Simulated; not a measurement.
# CH5NSi2: a spread of methods and bases

Aim: run CH5NSi2 under a spread of inputs, and see what each costs and gives.

Method: the settings change from run to run; program: unnamed code, Gaussian basis.

## 1. The geometry

The geometry comes from an earlier relaxation with PBE0-D4 in a triple-zeta def2 set; it is a stationary point, not always the lowest conformer.

9 atoms, charge 0, spin multiplicity 1.

Atoms are counted from 1 here; the program's logs count them from 0.

Bond lengths: Si1–Si2 2.322 Å, Si1–H5 1.487 Å, Si1–H6 1.487 Å, Si1–H7 1.485 Å, Si2–C3 1.793 Å, Si2–N4 1.818 Å, Si2–H8 1.482 Å, C3–N4 1.267 Å, C3–H9 1.091 Å. Angles: Si2–Si1–H5 110.0°, Si2–Si1–H6 110.9°, Si2–Si1–H7 108.1°, H5–Si1–H6 108.5°, H5–Si1–H7 109.6°, H6–Si1–H7 109.7°, Si1–Si2–C3 121.6°, Si1–Si2–N4 117.6°, Si1–Si2–H8 118.5°, C3–Si2–N4 41.1°, C3–Si2–H8 118.6°, N4–Si2–H8 115.2°, Si2–C3–N4 70.5°, Si2–C3–H9 159.6°, N4–C3–H9 129.9°, Si2–N4–C3 68.4°.

## 2. r2SCANh/aug-cc-pVDZ

Set apart from the defaults: D3(BJ) dispersion.

Input file in.yaml:

```yaml
crystal:
  periodic: [false, false, false]
  atoms:
    - {symbol: Si, position_ang: [-0.983221, 0.902574, -0.898317]}
    - {symbol: Si, position_ang: [-0.048388, -0.771318, 0.411472]}
    - {symbol: C, position_ang: [1.693442, -0.767086, 0.837601]}
    - {symbol: N, position_ang: [1.024147, -0.263145, 1.787992]}
    - {symbol: H, position_ang: [-1.276343, 0.379275, -2.259380]}
    - {symbol: H, position_ang: [-2.251578, 1.398155, -0.301174]}
    - {symbol: H, position_ang: [-0.005289, 2.016508, -0.992391]}
    - {symbol: H, position_ang: [-0.832260, -2.007322, 0.646322]}
    - {symbol: H, position_ang: [2.767991, -0.933941, 0.750673]}
basis:
  gaussian: {orbitals: aug-cc-pVDZ}
hamiltonian: {xc: {name: r2SCANh}, dispersion: d3bj}
output: {forces: true}
```

On the command line:

```bash
dft run in.yaml --threads 2 --pin off --events-out ev --progress --plain --max-ram 4352MiB
```

Log (excerpt; [...] marks lines left out):

```text
Warning: the engine holds no damping parameters fitted to this dispersion correction and functional, so the run takes those fitted to r2scanh beside the three-body term, which d3bj leaves out (hamiltonian.dispersion, under Limitations)
Functional definition: r2SCANh
  name "r2SCANh"
  cite "Bursch, Neugebauer, Ehlert & Grimme, J. Chem. Phys. 156, 134105 (2022) doi:10.1063/5.0086040"
  cite "Furness, Kaplan, Ning, Perdew & Sun, J. Phys. Chem. Lett. 11, 8208 (2020) doi:10.1021/acs.jpclett.0c02405"
  cite "Furness, Kaplan, Ning, Perdew & Sun, J. Phys. Chem. Lett. 11, 9248 (2020) doi:10.1021/acs.jpclett.0c03077"
  parent r2scan
[...]
1445 factors; integrals over basis functions are off by at most 7.8e-4 eV
[...]
mean field -18358.69974236 eV, -674.6697715579 hartree, gradient 6.2e-5 eV, S^2 0.000000; 0 other end points of the search recorded, 0 dependent functions left out
[...]
reference -18358.69976671 eV, -674.6697724530 hartree; 23, 23 occupied and 122, 122 virtual orbitals, 1445 factors
Total energy: -18358.76010841 eV, -674.6719899695 hartree
Atom 0 at    -0.983221     0.902574    -0.898317 Å, force     0.029933    -0.053919     0.045359 eV/Å
Atom 1 at    -0.048388    -0.771318     0.411472 Å, force    -0.706822    -0.120098    -0.645784 eV/Å
Atom 2 at     1.693442    -0.767086     0.837601 Å, force     0.455636    -0.179127    -0.274750 eV/Å
Atom 3 at     1.024147    -0.263145     1.787992 Å, force     0.130769     0.398428     0.923492 eV/Å
Atom 4 at    -1.276343     0.379275    -2.259380 Å, force    -0.029260    -0.051832    -0.137117 eV/Å
Atom 5 at    -2.251578     1.398155    -0.301174 Å, force    -0.131176     0.054740     0.062592 eV/Å
Atom 6 at    -0.005289     2.016508    -0.992391 Å, force     0.101801     0.114366    -0.008494 eV/Å
Atom 7 at    -0.832260    -2.007322     0.646322 Å, force    -0.062028    -0.130685     0.049057 eV/Å
Atom 8 at     2.767991    -0.933941     0.750673 Å, force     0.211147    -0.031873    -0.014355 eV/Å
Dipole moment:     0.017021    -0.107536    -0.346081 e Å
```

Wall time 7.5 s (2 threads of Arm Neoverse V1, shared host).

Largest force 1.014 eV/Å, dipole 1.74 D.

## 3. PBEsol/STO-3G

Set apart from the defaults: coordinates scaled by 1.25, D3(BJ) with three-body dispersion.

Input file in.yaml:

```yaml
crystal:
  periodic: [false, false, false]
  atoms:
    - {symbol: Si, position_ang: [-1.229026, 1.128218, -1.122896]}
    - {symbol: Si, position_ang: [-0.060485, -0.964148, 0.514341]}
    - {symbol: C, position_ang: [2.116802, -0.958857, 1.047002]}
    - {symbol: N, position_ang: [1.280183, -0.328931, 2.234990]}
    - {symbol: H, position_ang: [-1.595429, 0.474094, -2.824225]}
    - {symbol: H, position_ang: [-2.814472, 1.747693, -0.376467]}
    - {symbol: H, position_ang: [-0.006612, 2.520635, -1.240489]}
    - {symbol: H, position_ang: [-1.040325, -2.509153, 0.807902]}
    - {symbol: H, position_ang: [3.459989, -1.167426, 0.938341]}
basis:
  gaussian: {orbitals: STO-3G}
hamiltonian: {xc: {name: PBEsol}, dispersion: d3bjatm}
output: {forces: true}
```

The command is unchanged.

Log (excerpt; [...] marks lines left out):

```text
Functional definition: PBEsol
  name "PBEsol"
  cite "Perdew et al., Phys. Rev. Lett. 100, 136406 (2008) doi:10.1103/PhysRevLett.100.136406"
  cite "Perdew, Burke & Ernzerhof, Phys. Rev. Lett. 77, 3865 (1996) doi:10.1103/PhysRevLett.77.3865"
  parent pbesol
[...]
390 factors; integrals over basis functions are off by at most 3.3e-5 eV
[...]
mean field -18084.64485341 eV, -664.5984401504 hartree, gradient 8.8e-5 eV, S^2 0.000000; 1 other end points of the search recorded, 0 dependent functions left out
[...]
reference -18084.64487847 eV, -664.5984410710 hartree; 23, 23 occupied and 10, 10 virtual orbitals, 390 factors
Total energy: -18084.75077791 eV, -664.6023328039 hartree
Atom 0 at    -1.229026     1.128218    -1.122896 Å, force    -0.257304     0.727892    -0.612293 eV/Å
Atom 1 at    -0.060485    -0.964148     0.514341 Å, force     2.801016     0.067314     2.203841 eV/Å
Atom 2 at     2.116802    -0.958857     1.047002 Å, force    -3.933043     1.949303     3.588115 eV/Å
Atom 3 at     1.280183    -0.328931     2.234990 Å, force     1.996207    -3.643991    -7.516336 eV/Å
Atom 4 at    -1.595429     0.474094    -2.824225 Å, force     0.865365     1.556338     3.981823 eV/Å
Atom 5 at    -2.814472     1.747693    -0.376467 Å, force     3.731181    -1.448122    -1.742969 eV/Å
Atom 6 at    -0.006612     2.520635    -1.240489 Å, force    -2.921156    -3.255072     0.243416 eV/Å
Atom 7 at    -1.040325    -2.509153     0.807902 Å, force     2.238282     3.294025    -0.616620 eV/Å
Atom 8 at     3.459989    -1.167426     0.938341 Å, force    -4.520548     0.752314     0.471022 eV/Å
Dipole moment:    -0.221813    -0.030343    -0.455123 e Å
```

It took 0.8 s on 2 threads of Arm Neoverse V1, shared host.

Largest force 8.588 eV/Å, dipole 2.44 D.

## 4. r2SCANh/def2-mTZVP

Set apart from the defaults: multiplicity 3, D3(BJ) dispersion.

Input file in.yaml:

```yaml
crystal:
  periodic: [false, false, false]
  atoms:
    - {symbol: Si, position_ang: [-0.983221, 0.902574, -0.898317]}
    - {symbol: Si, position_ang: [-0.048388, -0.771318, 0.411472]}
    - {symbol: C, position_ang: [1.693442, -0.767086, 0.837601]}
    - {symbol: N, position_ang: [1.024147, -0.263145, 1.787992]}
    - {symbol: H, position_ang: [-1.276343, 0.379275, -2.259380]}
    - {symbol: H, position_ang: [-2.251578, 1.398155, -0.301174]}
    - {symbol: H, position_ang: [-0.005289, 2.016508, -0.992391]}
    - {symbol: H, position_ang: [-0.832260, -2.007322, 0.646322]}
    - {symbol: H, position_ang: [2.767991, -0.933941, 0.750673]}
basis:
  gaussian: {orbitals: def2-mTZVP}
magnetization: {spin_polarized: true, initial_magnetization: 2}
hamiltonian: {xc: {name: r2SCANh}, dispersion: d3bj}
```

The command is unchanged.

Log (excerpt; [...] marks lines left out):

```text
Warning: the engine holds no damping parameters fitted to this dispersion correction and functional, so the run takes those fitted to r2scanh beside the three-body term, which d3bj leaves out (hamiltonian.dispersion, under Limitations)
Functional definition: r2SCANh
  name "r2SCANh"
  cite "Bursch, Neugebauer, Ehlert & Grimme, J. Chem. Phys. 156, 134105 (2022) doi:10.1063/5.0086040"
  cite "Furness, Kaplan, Ning, Perdew & Sun, J. Phys. Chem. Lett. 11, 8208 (2020) doi:10.1021/acs.jpclett.0c02405"
  cite "Furness, Kaplan, Ning, Perdew & Sun, J. Phys. Chem. Lett. 11, 9248 (2020) doi:10.1021/acs.jpclett.0c03077"
  parent r2scan
[...]
875 factors; integrals over basis functions are off by at most 1.1e-3 eV
[...]
mean field -18356.15143933 eV, -674.5761231492 hartree, gradient 2.4e-5 eV, S^2 2.012729; 3 other end points of the search recorded, 0 dependent functions left out
reference -18356.15145438 eV, -674.5761237020 hartree; 24, 22 occupied and 73, 75 virtual orbitals, 875 factors
Total energy: -18356.21179608 eV, -674.5783412186 hartree
```

Run time: 11 s. Hardware: 2 threads of Arm Neoverse V1, shared host.

⟨S²⟩ 2.013.

## 5. HSE06/def2-SVP

Options: D3(BJ) dispersion.

in.yaml: that of step 4 with these lines changed.

```diff
@@ -13,4 +13,3 @@
 basis:
-  gaussian: {orbitals: def2-mTZVP}
-magnetization: {spin_polarized: true, initial_magnetization: 2}
-hamiltonian: {xc: {name: r2SCANh}, dispersion: d3bj}
+  gaussian: {orbitals: def2-SVP}
+hamiltonian: {xc: {name: HSE06}, dispersion: d3bj}
```

Launched as before.

Log (excerpt; [...] marks lines left out):

```text
Functional definition: HSE06
  name "HSE06"
  cite "Heyd, Scuseria & Ernzerhof, J. Chem. Phys. 118, 8207 (2003) doi:10.1063/1.1564060"
  cite "Krukau, Vydrov, Izmaylov & Scuseria, J. Chem. Phys. 125, 224106 (2006) doi:10.1063/1.2404663"
  cite "Heyd & Scuseria, J. Chem. Phys. 120, 7274 (2004) doi:10.1063/1.1668634"
  cite "Ernzerhof & Perdew, J. Chem. Phys. 109, 3313 (1998) doi:10.1063/1.476928"
  cite "Perdew, Burke & Ernzerhof, Phys. Rev. Lett. 77, 3865 (1996) doi:10.1103/PhysRevLett.77.3865"
  parent pbe
[...]
  # The whole range is PBE's own exchange, as in plane waves. The composition of these papers is wPBEh.
[...]
1012 factors; their error is unknown
95 factors; integrals over basis functions are off by at most 7.0e-7 eV
[...]
mean field -18344.52134194 eV, -674.1487249532 hartree, gradient 8.3e-5 eV, S^2 0.000000; 0 other end points of the search recorded, 0 dependent functions left out
reference -18344.52137745 eV, -674.1487262581 hartree; 23, 23 occupied and 66, 66 virtual orbitals, 1012 factors
Total energy: -18344.66851386 eV, -674.1541334213 hartree
```

Wall time 1.2 s (2 threads of Arm Neoverse V1, shared host).

## 6. B2PLYP/6-31G*

This run has atoms shaken by 0.15 Å, a grid of angular degree 23.

Input file in.yaml:

```yaml
crystal:
  periodic: [false, false, false]
  atoms:
    - {symbol: Si, position_ang: [-0.800477, 0.957723, -0.915548]}
    - {symbol: Si, position_ang: [0.114127, -0.742146, 0.635776]}
    - {symbol: C, position_ang: [1.653848, -0.800472, 1.107617]}
    - {symbol: N, position_ang: [1.140599, -0.426680, 1.824482]}
    - {symbol: H, position_ang: [-1.097624, 0.525277, -2.275596]}
    - {symbol: H, position_ang: [-2.053875, 1.365595, -0.337394]}
    - {symbol: H, position_ang: [-0.360054, 2.043684, -0.931437]}
    - {symbol: H, position_ang: [-0.905206, -2.285693, 0.414957]}
    - {symbol: H, position_ang: [2.645543, -1.065339, 0.719549]}
basis:
  gaussian: {orbitals: "6-31G*", final_grid: {core_spheres: 8, valence_spheres: 7, degree: 23}}
hamiltonian: {xc: {name: B2PLYP}}
output: {forces: true}
```

Same command.

Log (excerpt; [...] marks lines left out):

```text
Functional definition: B2PLYP
  name "B2PLYP"
  cite "Grimme, J. Chem. Phys. 124, 034108 (2006) doi:10.1063/1.2148954"
  cite "Becke, Phys. Rev. A 38, 3098 (1988) doi:10.1103/PhysRevA.38.3098"
  cite "Lee, Yang & Parr, Phys. Rev. B 37, 785 (1988) doi:10.1103/PhysRevB.37.785"
[...]
770 factors; integrals over basis functions are off by at most 8.0e-4 eV
[...]
mean field -18335.75327708 eV, -673.8265045128 hartree, gradient 5.5e-7 eV, S^2 0.000000; 0 other end points of the search recorded, 0 dependent functions left out
12 core orbitals not correlated: weight in the atoms' cores, before any rotation towards them, 1.000 or more for the frozen orbitals, at most 0.000 for the correlated occupied ones
reference -18335.75344566 eV, -673.8265107078 hartree; 11, 11 occupied and 55, 55 virtual orbitals, 770 factors
second order -14.08036379 eV of doubles, -0.00000000 eV of singles
[...]
Total energy: -18339.55514388 eV, -673.9662205407 hartree
Atom 0 at    -0.800477     0.957723    -0.915548 Å, force    -4.227032   -11.027842     1.632838 eV/Å
Atom 1 at     0.114127    -0.742146     0.635776 Å, force   -12.058912    -2.552903    -8.649484 eV/Å
Atom 2 at     1.653848    -0.800472     1.107617 Å, force    37.168338   -24.165885   -45.307886 eV/Å
Atom 3 at     1.140599    -0.426680     1.824482 Å, force   -28.082876    24.813044    50.771444 eV/Å
Atom 4 at    -1.097624     0.525277    -2.275596 Å, force     0.153998    -0.521954    -0.435059 eV/Å
Atom 5 at    -2.053875     1.365595    -0.337394 Å, force    -1.280620    -0.208190     0.395125 eV/Å
Atom 6 at    -0.360054     2.043684    -0.931437 Å, force     5.642952    10.958252    -0.301101 eV/Å
Atom 7 at    -0.905206    -2.285693     0.414957 Å, force     1.761567     2.562009     0.876839 eV/Å
Atom 8 at     2.645543    -1.065339     0.719549 Å, force     0.922584     0.143470     1.017284 eV/Å
Dipole moment:     0.340434     0.008840    -0.149662 e Å
```

Wall time 2.3 s (2 threads of Arm Neoverse V1, shared host).

Largest force 63.390 eV/Å, dipole 1.79 D.

[end of part 1 of 2]
